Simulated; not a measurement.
Molecular dynamics of Zr8SiH3O16

Input file:

```yaml
accuracy: low
crystal:
  lattice:
    - [5.678356, 0.0, 0.0]
    - [0.0, 10.691773, 0.0]
    - [0.0, 0.0, 19.258767]
  atoms:
    - { symbol: Zr, position: [0.0, 0.0, 0.0519244] }
    - { symbol: Zr, position: [0.75, 0.75, 0.1256357] }
    - { symbol: O, position: [0.5, 0.7016075, 0.0519244] }
    - { symbol: O, position: [0.0, 0.7983925, 0.0519244] }
    - { symbol: O, position: [0.75, 0.5483925, 0.1256357] }
    - { symbol: O, position: [0.75, 0.9516075, 0.1256357] }
    - { symbol: Zr, position: [0.5, 0.5, 0.0519244] }
    - { symbol: Zr, position: [0.25, 0.25, 0.1256357] }
    - { symbol: O, position: [0.0, 0.2016075, 0.0519244] }
    - { symbol: O, position: [0.5, 0.2983925, 0.0519244] }
    - { symbol: O, position: [0.25, 0.0483925, 0.1256357] }
    - { symbol: O, position: [0.25, 0.4516075, 0.1256357] }
    - { symbol: Zr, position: [0.5, 0.0, 0.199347] }
    - { symbol: Zr, position: [0.25, 0.75, 0.2730584] }
    - { symbol: O, position: [1.0, 0.7016075, 0.199347] }
    - { symbol: O, position: [0.5, 0.7983925, 0.199347] }
    - { symbol: O, position: [0.25, 0.5483925, 0.2730584] }
    - { symbol: O, position: [0.25, 0.9516075, 0.2730584] }
    - { symbol: Zr, position: [1.0, 0.5, 0.199347] }
    - { symbol: Zr, position: [0.75, 0.25, 0.2730584] }
    - { symbol: O, position: [0.5, 0.2016075, 0.199347] }
    - { symbol: O, position: [1.0, 0.2983925, 0.199347] }
    - { symbol: O, position: [0.75, 0.0483925, 0.2730584] }
    - { symbol: O, position: [0.75, 0.4516075, 0.2730584] }
    - { symbol: Si, position: [0.4827291, -0.0111467, 0.4782375], spin: 1.0 }
    - { symbol: H, position: [0.6408196, -0.1212002, 0.4897647] }
    - { symbol: H, position: [0.5831361, 0.1165905, 0.4897647] }
    - { symbol: H, position: [0.2242317, -0.0288303, 0.4897647] }
magnetization:
  spin_polarized: true
basis:
  ecutwfc: 420.0
kpoints:
  mp_grid: { grid: [2, 1, 1] }
hamiltonian:
  xc: lda
  pseudopotentials: { kind: paw, paw: { folder: soft_1 } }
scf:
  occupations: { method: fermi_dirac, width: 0.02 }
  lower_state_search: "off"
md:
  timestep: 0.5
  n_steps: 340
  ensemble: nve
  initial_velocities: zero
  seed: 607386
  initial_site_velocities:
    - { site: 24, velocity: [0.005387, 0.0, -0.014802] }
    - { site: 25, velocity: [0.005387, 0.0, -0.014802] }
    - { site: 26, velocity: [0.005387, 0.0, -0.014802] }
    - { site: 27, velocity: [0.005387, 0.0, -0.014802] }
  constraints: [{ sites: [0, 2, 3, 6, 8, 9] }]
```

Run as:

```bash
$ dft run input.yaml --threads 4 --pin off --max-ram 10240MiB --backend cpu --events-out ev --progress --plain --runs-dir out
```

It starts from an unrelaxed structure (largest force component 4.93 eV/Å).

Output, in part (step lines):

```
md step     0: t =     0.00 fs  T =   140.7 K  F+E_penalty+E_count = -42180.83816312 eV  E_kin = 0.399995 eV  conserved = -42180.43816796 eV  (19 SCF iters)
md step     1: t =     0.50 fs  T =   143.1 K  F+E_penalty+E_count = -42180.84507398 eV  E_kin = 0.406901 eV  conserved = -42180.43817327 eV  (8 SCF iters)
md step     2: t =     1.00 fs  T =   149.7 K  F+E_penalty+E_count = -42180.86384014 eV  E_kin = 0.425651 eV  conserved = -42180.43818866 eV  (8 SCF iters)
md step     3: t =     1.50 fs  T =   160.4 K  F+E_penalty+E_count = -42180.89421816 eV  E_kin = 0.456005 eV  conserved = -42180.43821332 eV  (8 SCF iters)
md step     4: t =     2.00 fs  T =   175.0 K  F+E_penalty+E_count = -42180.93581696 eV  E_kin = 0.497571 eV  conserved = -42180.43824605 eV  (8 SCF iters)
md step     5: t =     2.50 fs  T =   193.3 K  F+E_penalty+E_count = -42180.98811634 eV  E_kin = 0.549831 eV  conserved = -42180.43828539 eV  (8 SCF iters)
md step     6: t =     3.00 fs  T =   215.3 K  F+E_penalty+E_count = -42181.05048980 eV  E_kin = 0.612160 eV  conserved = -42180.43832985 eV  (8 SCF iters)
md step     7: t =     3.50 fs  T =   240.5 K  F+E_penalty+E_count = -42181.12222882 eV  E_kin = 0.683851 eV  conserved = -42180.43837802 eV  (8 SCF iters)
[... lines left out ...]
```

The steps, from the saved trajectory:

```csv
time (fs),T (K),potential energy less start (eV),conserved less start (meV/atom)
0,141,0.000,0.00
5.5,369,-0.649,-0.02
11,798,-1.870,-0.04
16.5,979,-2.386,-0.04
22,928,-2.241,-0.01
27.5,1125,-2.800,-0.02
33,1438,-3.692,-0.05
38.5,1405,-3.596,-0.04
44,1253,-3.165,-0.02
49.5,1252,-3.160,-0.03
55,1240,-3.127,-0.03
60.5,1180,-2.955,-0.02
66,1260,-3.183,-0.03
71.5,1345,-3.427,-0.05
77,1182,-2.963,-0.04
82.5,918,-2.212,-0.02
88,891,-2.135,-0.02
93.5,1123,-2.793,-0.04
99,1187,-2.978,-0.06
104.5,884,-2.116,-0.02
110,822,-1.937,-0.03
115.5,878,-2.097,-0.05
121,859,-2.044,-0.01
126.5,1128,-2.811,-0.06
132,1067,-2.637,-0.05
137.5,869,-2.072,0.00
143,1147,-2.862,-0.04
148.5,1345,-3.427,-0.06
154,1095,-2.715,-0.03
159.5,980,-2.387,-0.01
165,1265,-3.199,-0.05
```

All steps were run. The conserved energy stayed within 0.072 meV per atom of its start (net change -0.059 meV per atom), so the integration is sound. A run of 0.17 ps of so small a system gives no equilibrium averages. Limits of this set-up: coarse k mesh, thin slab, slab without dipole correction, PAW files made for another functional, low accuracy level.

Mean squared displacements from the first frame to the last: Zr 0.24 Å², O 0.13 Å², Si 10.03 Å², H 10.18 Å².

Last frame:

```xyz
28
Lattice="5.6784 0.0000 0.0000 0.0000 10.6918 0.0000 0.0000 0.0000 19.2588" Properties=species:S:1:pos:R:3
Zr 0.000 0.000 1.000
Zr 4.255 8.042 2.071
O 2.839 7.501 1.000
O 0.000 8.536 1.000
O 4.467 5.715 2.033
O 4.046 10.287 2.060
Zr 2.839 5.346 1.000
Zr 1.429 2.636 2.076
O 0.000 2.155 1.000
O 2.839 3.190 1.000
O 1.655 0.423 1.997
O 1.201 4.963 2.033
Zr 2.800 -0.018 3.746
Zr 1.394 7.990 4.368
O 5.374 7.460 3.719
O 3.138 8.511 3.791
O 1.360 6.065 5.002
O 1.177 9.966 4.733
Zr 5.695 5.353 3.755
Zr 4.276 2.755 4.316
O 2.532 2.155 3.793
O 5.989 3.202 3.731
O 4.395 0.726 5.117
O 4.243 4.551 4.964
Si 3.850 -0.148 6.244
H 4.673 -0.225 7.493
H 2.692 0.704 6.741
H 3.167 -1.474 6.014
```

Time of the run: 56 min on 4 threads of Arm Neoverse V2, on a shared host, peak memory 2.6 GiB.
